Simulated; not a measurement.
# GeH4+ (doublet): correlated methods under varied settings at scale of all distances = 1.323, part 2 of 2

Gaussian basis; the settings change from run to run. Earlier steps stand in the parts before.

## Step 9: MRCISD+Q(relaxed)(3,7)/6-31G*

in.yaml reads:

```yaml
crystal:
  periodic: [false, false, false]
  atoms:
    - {symbol: Ge, position_ang: [0.000000, 0.000000, 0.000000]}
    - {symbol: H, position_ang: [0.742604, 1.367883, 1.366118]}
    - {symbol: H, position_ang: [-0.753928, -1.362280, 1.365514]}
    - {symbol: H, position_ang: [-0.739853, 1.363771, -1.371710]}
    - {symbol: H, position_ang: [0.751177, -1.369375, -1.359922]}
basis:
  gaussian: {orbitals: "6-31G*"}
total_charge: 1
magnetization: {spin_polarized: false, initial_magnetization: 1}
correlation: {method: fic_mrcisd_q_relaxed, electrons: outside_noble_gas, active_space: {window: {electrons: 3, orbitals: 7}, states: [{multiplicity: 2, weights: [0.5, 1, 1]}, {multiplicity: 4, weights: [1]}], root: 0}}
```

Launch:

```
> dft run in.yaml --threads 1 --pin off --events-out ev --progress --plain --max-ram 2393MiB
```

The log of the run:

```text
Functional definition: HF
  name "HF"
  cite "Fock, Z. Phys. 61, 126 (1930) doi:10.1007/BF01340294"
  parent pbe
  exchange = exact_x
  correlation = 0
752 factors; integrals over basis functions are off by at most 9.6e-8 eV
mean field evaluation 1: about -56512.2601 eV, gradient 6.1e0 eV
mean field evaluation 2: about -56512.2663 eV, gradient 6.2e0 eV
mean field evaluation 4: about -56512.5248 eV, gradient 1.2e0 eV
mean field evaluation 8: about -56512.5295 eV, gradient 1.1e-4 eV
mean field evaluation 16: about -56512.7863 eV, gradient 5.4e-2 eV
mean field evaluation 32: about -56512.4014 eV, gradient 4.7e0 eV
mean field -56512.78639391 eV, -2076.8065942337 hartree, gradient 2.0e-6 eV, S^2 0.750000; 4 other end points of the search recorded, 0 dependent functions left out
reference -56512.52952610 eV, -2076.7971545160 hartree; 18, 17 occupied and 25, 26 virtual orbitals, 752 factors
state -56513.88669343 eV, -2076.8470294954 hartree
state -56513.33840239 eV, -2076.8268801713 hartree
state -56510.79308068 eV, -2076.7333413238 hartree
contracted CI cycle   1: correlation 0.00000000 eV, 0.0000000000 hartree, residual 9.50e0 eV
contracted CI cycle   2: correlation -2.53422834 eV, -0.0931311736 hartree, residual 3.00e0 eV
contracted CI cycle   3: correlation -2.82952607 eV, -0.1039831650 hartree, residual 1.41e0 eV
contracted CI cycle   4: correlation -2.88583281 eV, -0.1060523997 hartree, residual 7.33e-1 eV
contracted CI cycle   5: correlation -2.90147677 eV, -0.1066273046 hartree, residual 4.70e-1 eV
contracted CI cycle   6: correlation -2.90858737 eV, -0.1068886145 hartree, residual 2.91e-1 eV
contracted CI cycle   7: correlation -2.91144499 eV, -0.1069936301 hartree, residual 1.68e-1 eV
contracted CI cycle   8: correlation -2.91220729 eV, -0.1070216438 hartree, residual 9.51e-2 eV
contracted CI cycle   9: correlation -2.91248880 eV, -0.1070319892 hartree, residual 5.88e-2 eV
contracted CI cycle  10: correlation -2.91259957 eV, -0.1070360600 hartree, residual 3.32e-2 eV
contracted CI cycle  11: correlation -2.91263294 eV, -0.1070372861 hartree, residual 1.83e-2 eV
contracted CI cycle  12: correlation -2.91264129 eV, -0.1070375931 hartree, residual 1.05e-2 eV
contracted CI cycle  13: correlation -2.91264364 eV, -0.1070376795 hartree, residual 4.88e-3 eV
contracted CI cycle  14: correlation -2.91264416 eV, -0.1070376987 hartree, residual 1.88e-3 eV
contracted CI cycle  15: correlation -2.91264424 eV, -0.1070377016 hartree, residual 7.44e-4 eV
contracted CI cycle  16: correlation -2.91264425 eV, -0.1070377021 hartree, residual 3.23e-4 eV
state -56513.88669343 eV, -2076.8470294954 hartree; corrected -56517.25197052 eV, -2076.9707011472 hartree
contracted CI cycle   1: correlation 0.00000000 eV, 0.0000000000 hartree, residual 9.39e0 eV
contracted CI cycle   2: correlation -2.37249714 eV, -0.0871876617 hartree, residual 2.95e0 eV
contracted CI cycle   3: correlation -2.62765246 eV, -0.0965644467 hartree, residual 1.33e0 eV
contracted CI cycle   4: correlation -2.67217840 eV, -0.0982007449 hartree, residual 5.79e-1 eV
contracted CI cycle   5: correlation -2.68040299 eV, -0.0985029932 hartree, residual 3.15e-1 eV
contracted CI cycle   6: correlation -2.68296602 eV, -0.0985971826 hartree, residual 1.63e-1 eV
contracted CI cycle   7: correlation -2.68379626 eV, -0.0986276934 hartree, residual 9.55e-2 eV
contracted CI cycle   8: correlation -2.68406225 eV, -0.0986374685 hartree, residual 5.74e-2 eV
contracted CI cycle   9: correlation -2.68416913 eV, -0.0986413960 hartree, residual 3.59e-2 eV
contracted CI cycle  10: correlation -2.68420528 eV, -0.0986427246 hartree, residual 2.00e-2 eV
contracted CI cycle  11: correlation -2.68421580 eV, -0.0986431112 hartree, residual 1.11e-2 eV
contracted CI cycle  12: correlation -2.68421942 eV, -0.0986432441 hartree, residual 5.91e-3 eV
contracted CI cycle  13: correlation -2.68422034 eV, -0.0986432781 hartree, residual 2.99e-3 eV
contracted CI cycle  14: correlation -2.68422058 eV, -0.0986432869 hartree, residual 1.51e-3 eV
contracted CI cycle  15: correlation -2.68422064 eV, -0.0986432890 hartree, residual 7.70e-4 eV
state -56513.33840239 eV, -2076.8268801713 hartree; corrected -56516.33200175 eV, -2076.9368929187 hartree
contracted CI cycle   1: correlation 0.00000000 eV, 0.0000000000 hartree, residual 9.40e0 eV
contracted CI cycle   2: correlation -2.53529129 eV, -0.0931702363 hartree, residual 3.13e0 eV
contracted CI cycle   3: correlation -2.87995935 eV, -0.1058365540 hartree, residual 1.88e0 eV
contracted CI cycle   4: correlation -2.97594950 eV, -0.1093641269 hartree, residual 1.26e0 eV
contracted CI cycle   5: correlation -3.04509442 eV, -0.1119051560 hartree, residual 1.01e0 eV
contracted CI cycle   6: correlation -3.10874980 eV, -0.1142444480 hartree, residual 1.28e0 eV
contracted CI cycle   7: correlation -2.85693008 eV, -0.1049902439 hartree, residual 3.55e0 eV
contracted CI cycle   8: correlation -3.03252578 eV, -0.1114432671 hartree, residual 8.99e-1 eV
contracted CI cycle   9: correlation -3.05534314 eV, -0.1122817894 hartree, residual 4.57e-1 eV
contracted CI cycle  10: correlation -3.06334989 eV, -0.1125760321 hartree, residual 3.50e-1 eV
contracted CI cycle  11: correlation -3.06985358 eV, -0.1128150381 hartree, residual 3.50e-1 eV
contracted CI cycle  12: correlation -3.02819459 eV, -0.1112840984 hartree, residual 1.91e0 eV
contracted CI cycle  13: correlation -3.05989499 eV, -0.1124490666 hartree, residual 3.08e-1 eV
contracted CI cycle  14: correlation -3.06224274 eV, -0.1125353450 hartree, residual 1.29e-1 eV
contracted CI cycle  15: correlation -3.06296698 eV, -0.1125619604 hartree, residual 1.08e-1 eV
contracted CI cycle  16: correlation -3.06357262 eV, -0.1125842173 hartree, residual 1.15e-1 eV
contracted CI cycle  17: correlation -3.05835074 eV, -0.1123923166 hartree, residual 7.79e-1 eV
contracted CI cycle  18: correlation -3.06252692 eV, -0.1125457886 hartree, residual 9.85e-2 eV
contracted CI cycle  19: correlation -3.06283460 eV, -0.1125570954 hartree, residual 5.31e-2 eV
contracted CI cycle  20: correlation -3.06296765 eV, -0.1125619849 hartree, residual 4.53e-2 eV
contracted CI cycle  21: correlation -3.06306879 eV, -0.1125657019 hartree, residual 3.81e-2 eV
contracted CI cycle  22: correlation -3.06343027 eV, -0.1125789859 hartree, residual 1.65e-1 eV
contracted CI cycle  23: correlation -3.06284842 eV, -0.1125576035 hartree, residual 7.21e-2 eV
contracted CI cycle  24: correlation -3.06298014 eV, -0.1125624438 hartree, residual 3.19e-2 eV
contracted CI cycle  25: correlation -3.06302233 eV, -0.1125639943 hartree, residual 2.52e-2 eV
contracted CI cycle  26: correlation -3.06304578 eV, -0.1125648563 hartree, residual 1.58e-2 eV
contracted CI cycle  27: correlation -3.06306329 eV, -0.1125654997 hartree, residual 2.19e-2 eV
contracted CI cycle  28: correlation -3.06254185 eV, -0.1125463371 hartree, residual 4.79e-1 eV
contracted CI cycle  29: correlation -3.06303619 eV, -0.1125645036 hartree, residual 1.64e-2 eV
contracted CI cycle  30: correlation -3.06304328 eV, -0.1125647644 hartree, residual 8.27e-3 eV
contracted CI cycle  31: correlation -3.06304542 eV, -0.1125648431 hartree, residual 4.26e-3 eV
contracted CI cycle  32: correlation -3.06304658 eV, -0.1125648856 hartree, residual 5.63e-3 eV
contracted CI cycle  33: correlation -3.06306091 eV, -0.1125654121 hartree, residual 5.50e-2 eV
contracted CI cycle  34: correlation -3.06304460 eV, -0.1125648127 hartree, residual 4.93e-3 eV
contracted CI cycle  35: correlation -3.06304522 eV, -0.1125648358 hartree, residual 2.38e-3 eV
contracted CI cycle  36: correlation -3.06304540 eV, -0.1125648423 hartree, residual 1.25e-3 eV
contracted CI cycle  37: correlation -3.06304549 eV, -0.1125648457 hartree, residual 1.48e-3 eV
contracted CI cycle  38: correlation -3.06304603 eV, -0.1125648653 hartree, residual 7.59e-3 eV
contracted CI cycle  39: correlation -3.06304534 eV, -0.1125648401 hartree, residual 1.49e-3 eV
contracted CI cycle  40: correlation -3.06304539 eV, -0.1125648420 hartree, residual 6.15e-4 eV
contracted CI cycle  41: correlation -3.06304541 eV, -0.1125648424 hartree, residual 3.31e-4 eV
contracted CI cycle  42: correlation -3.06304541 eV, -0.1125648427 hartree, residual 4.27e-4 eV
contracted CI cycle  43: correlation -3.06304547 eV, -0.1125648447 hartree, residual 2.47e-3 eV
contracted CI cycle  44: correlation -3.06304540 eV, -0.1125648422 hartree, residual 4.45e-4 eV
contracted CI cycle  45: correlation -3.06304540 eV, -0.1125648424 hartree, residual 2.07e-4 eV
contracted CI cycle  46: correlation -3.06304541 eV, -0.1125648425 hartree, residual 1.36e-4 eV
contracted CI cycle  47: correlation -3.06304541 eV, -0.1125648425 hartree, residual 1.54e-4 eV
contracted CI cycle  48: correlation -3.06304541 eV, -0.1125648426 hartree, residual 3.34e-4 eV
contracted CI cycle  49: correlation -3.06304540 eV, -0.1125648424 hartree, residual 2.96e-4 eV
contracted CI cycle  50: correlation -3.06304541 eV, -0.1125648425 hartree, residual 1.16e-4 eV
state -56510.79308068 eV, -2076.7333413238 hartree; corrected -56514.50231105 eV, -2076.8696530257 hartree
state -56511.60674871 eV, -2076.7632430724 hartree
contracted CI cycle   1: correlation 0.00000000 eV, 0.0000000000 hartree, residual 9.32e0 eV
contracted CI cycle   2: correlation -2.44060259 eV, -0.0896904908 hartree, residual 2.92e0 eV
contracted CI cycle   3: correlation -2.71010416 eV, -0.0995944910 hartree, residual 1.26e0 eV
contracted CI cycle   4: correlation -2.76013456 eV, -0.1014330740 hartree, residual 5.86e-1 eV
contracted CI cycle   5: correlation -2.77214651 eV, -0.1018745051 hartree, residual 2.90e-1 eV
contracted CI cycle   6: correlation -2.77515816 eV, -0.1019851813 hartree, residual 1.56e-1 eV
contracted CI cycle   7: correlation -2.77584173 eV, -0.1020103021 hartree, residual 7.03e-2 eV
contracted CI cycle   8: correlation -2.77597737 eV, -0.1020152868 hartree, residual 3.12e-2 eV
contracted CI cycle   9: correlation -2.77600429 eV, -0.1020162760 hartree, residual 1.23e-2 eV
contracted CI cycle  10: correlation -2.77600819 eV, -0.1020164194 hartree, residual 4.71e-3 eV
contracted CI cycle  11: correlation -2.77600879 eV, -0.1020164412 hartree, residual 1.99e-3 eV
contracted CI cycle  12: correlation -2.77600892 eV, -0.1020164462 hartree, residual 1.20e-3 eV
contracted CI cycle  13: correlation -2.77600899 eV, -0.1020164486 hartree, residual 9.33e-4 eV
contracted CI cycle  14: correlation -2.77600902 eV, -0.1020164499 hartree, residual 6.06e-4 eV
contracted CI cycle  15: correlation -2.77600903 eV, -0.1020164504 hartree, residual 3.16e-4 eV
state -56511.60674871 eV, -2076.7632430724 hartree; corrected -56514.77033653 eV, -2076.8795027802 hartree
the orbitals are reached from a further start. From the first start the search ends at -56512.19473249 eV, -2076.7848510778 hartree
Total energy: -56517.25197052 eV, -2076.9707011472 hartree
```

Run time: 11 s. Hardware: 1 thread of Arm Neoverse V2, shared host.

From the report: 72 determinants; active occupations (of the averaged states) 1.23, 1.09, 0.61, 0.06, 0.00, 0.00, 0.00.

## Step 10: CCSDT(Q) on ROHF/def2-SVP

in.yaml reads:

```yaml
crystal:
  periodic: [false, false, false]
  atoms:
    - {symbol: Ge, position_ang: [0.000000, 0.000000, 0.000000]}
    - {symbol: H, position_ang: [0.742604, 1.367883, 1.366118]}
    - {symbol: H, position_ang: [-0.753928, -1.362280, 1.365514]}
    - {symbol: H, position_ang: [-0.739853, 1.363771, -1.371710]}
    - {symbol: H, position_ang: [0.751177, -1.369375, -1.359922]}
basis:
  gaussian: {orbitals: def2-SVP}
total_charge: 1
magnetization: {spin_polarized: false, initial_magnetization: 1}
correlation: {method: ccsdt_q, electrons: outside_noble_gas}
scf: {omitted_lower_state_checks: [cluster_reference]}
```

Launched as before.

The log of the run:

```text
Functional definition: HF
  name "HF"
  cite "Fock, Z. Phys. 61, 126 (1930) doi:10.1007/BF01340294"
  parent pbe
  exchange = exact_x
  correlation = 0
these checks for a lower state are left out or cut short: cluster_reference
887 factors; integrals over basis functions are off by at most 1.6e-7 eV
mean field evaluation 1: about -56513.0537 eV, gradient 5.8e0 eV
mean field evaluation 2: about -56513.0564 eV, gradient 5.8e0 eV
mean field evaluation 4: about -56513.3129 eV, gradient 8.4e-1 eV
mean field evaluation 8: about -56513.3147 eV, gradient 2.6e-4 eV
mean field evaluation 16: about -56513.5779 eV, gradient 5.8e-1 eV
mean field evaluation 32: about -56508.9791 eV, gradient 2.3e1 eV
mean field -56513.58755734 eV, -2076.8360364467 hartree, gradient 1.3e-6 eV, S^2 0.750000; 4 other end points of the search recorded, 0 dependent functions left out
14 core orbitals not correlated: weight in the atoms' cores, before any rotation towards them, 1.000 or more for the frozen orbitals, at most 0.000 for the correlated occupied ones
reference -56513.58755734 eV, -2076.8360364467 hartree; 4, 3 occupied and 34, 35 virtual orbitals, 887 factors
second order -2.85930267 eV of doubles, -0.04594865 eV of singles
cycle   1  -3.54591622 eV  change   -6.4e-1 eV  update   1.1e-1
cycle   2  -4.22230090 eV  change   -6.8e-1 eV  update   7.1e-2
cycle   3  -4.30359529 eV  change   -8.1e-2 eV  update   4.1e-2
cycle   4  -4.36957263 eV  change   -6.6e-2 eV  update   3.4e-2
cycle   5  -4.43120427 eV  change   -6.2e-2 eV  update   3.0e-2
cycle   6  -4.48388084 eV  change   -5.3e-2 eV  update   2.7e-2
cycle   7  -4.56332580 eV  change   -7.9e-2 eV  update   2.3e-2
cycle   8  -4.64541870 eV  change   -8.2e-2 eV  update   1.4e-2
cycle   9  -4.62510421 eV  change    2.0e-2 eV  update   7.3e-3
cycle  10  -4.66036247 eV  change   -3.5e-2 eV  update   5.4e-3
cycle  11  -4.64765875 eV  change    1.3e-2 eV  update   3.3e-3
cycle  12  -4.65089978 eV  change   -3.2e-3 eV  update   1.8e-3
cycle  13  -4.65182948 eV  change   -9.3e-4 eV  update   8.9e-4
cycle  14  -4.65272947 eV  change   -9.0e-4 eV  update   6.0e-4
cycle  15  -4.65238427 eV  change    3.5e-4 eV  update   3.4e-4
cycle  16  -4.65263625 eV  change   -2.5e-4 eV  update   2.2e-4
cycle  17  -4.65224552 eV  change    3.9e-4 eV  update   1.4e-4
cycle  18  -4.65223107 eV  change    1.4e-5 eV  update   6.6e-5
cycle  19  -4.65212972 eV  change    1.0e-4 eV  update   3.8e-5
cycle  20  -4.65213252 eV  change   -2.8e-6 eV  update   2.0e-5
cycle  21  -4.65213981 eV  change   -7.3e-6 eV  update   8.8e-6
cycle  22  -4.65213771 eV  change    2.1e-6 eV  update   5.3e-6
cycle  23  -4.65213409 eV  change    3.6e-6 eV  update   2.4e-6
cycle  24  -4.65213192 eV  change    2.2e-6 eV  update   1.4e-6
cycle  25  -4.65213154 eV  change    3.9e-7 eV  update   8.6e-7
cycle  26  -4.65213153 eV  change    8.2e-9 eV  update   4.6e-7
perturbative correction -0.03027193 eV, -0.0011124728 hartree
Total energy: -56518.26996079 eV, -2077.0081115998 hartree
Checks for a lower state left out: cluster_reference
```

Wall time 14 s (1 thread of Arm Neoverse V2, shared host).

From the report: correlation -4.6824 eV; T1 0.204; largest double amplitude 0.21.

## Step 11: All runs side by side

 † marks a result that the program doubts.

| level | correlated | functions | energy (eV) | time |
| --- | --- | --- | --- | --- |
| HF/def2-mTZVP |  | 48 | -56520.4965 | 0.63 s |
| CASCI(3,2)/6-31G (mean of several states) † |  | 37 | -56508.8995 | 0.79 s |
| CASSCF(7,5)/6-31G (mean of several states, beside a point charge) |  | 37 | -56507.8183 | 2.9 s |
| NEVPT2(5,7)/6-31G (relativity set) † | valence | 37 | -56991.7160 | 1.8 s |
| NEVPT4(SD)(5,3)/6-31G (mean of several states) † | valence | 37 | -56518.0029 | 2.6 s |
| NEVPT2(3,4)/6-31G (mean of several states, beside a point charge) | outside noble gas | 37 | -56515.2432 | 1.5 s |
| NEVPT2(5,4)/STO-3G | valence | 22 | -55879.3719 | 0.76 s |
| MRCISD+Q(relaxed)(3,7)/6-31G* (lowest root of an average) | outside noble gas | 43 | -56517.2520 | 11 s |
| CCSDT(Q) on ROHF/def2-SVP | outside noble gas | 52 | -56518.2700 | 14 s |

## Step 12: Results

The summary covers parts 1 to 2.

```
quantity                            value
    runs                                9
quickest            HF/def2-mTZVP, 0.63 s
 slowest  CCSDT(Q) on ROHF/def2-SVP, 14 s
```

**Reading.** Total energies in different bases, with other cores or another treatment of relativity can't be set against each other. CCSDT(Q) on ROHF/def2-SVP took 22 times as long as HF/def2-mTZVP; the jobs differ in more than the method.
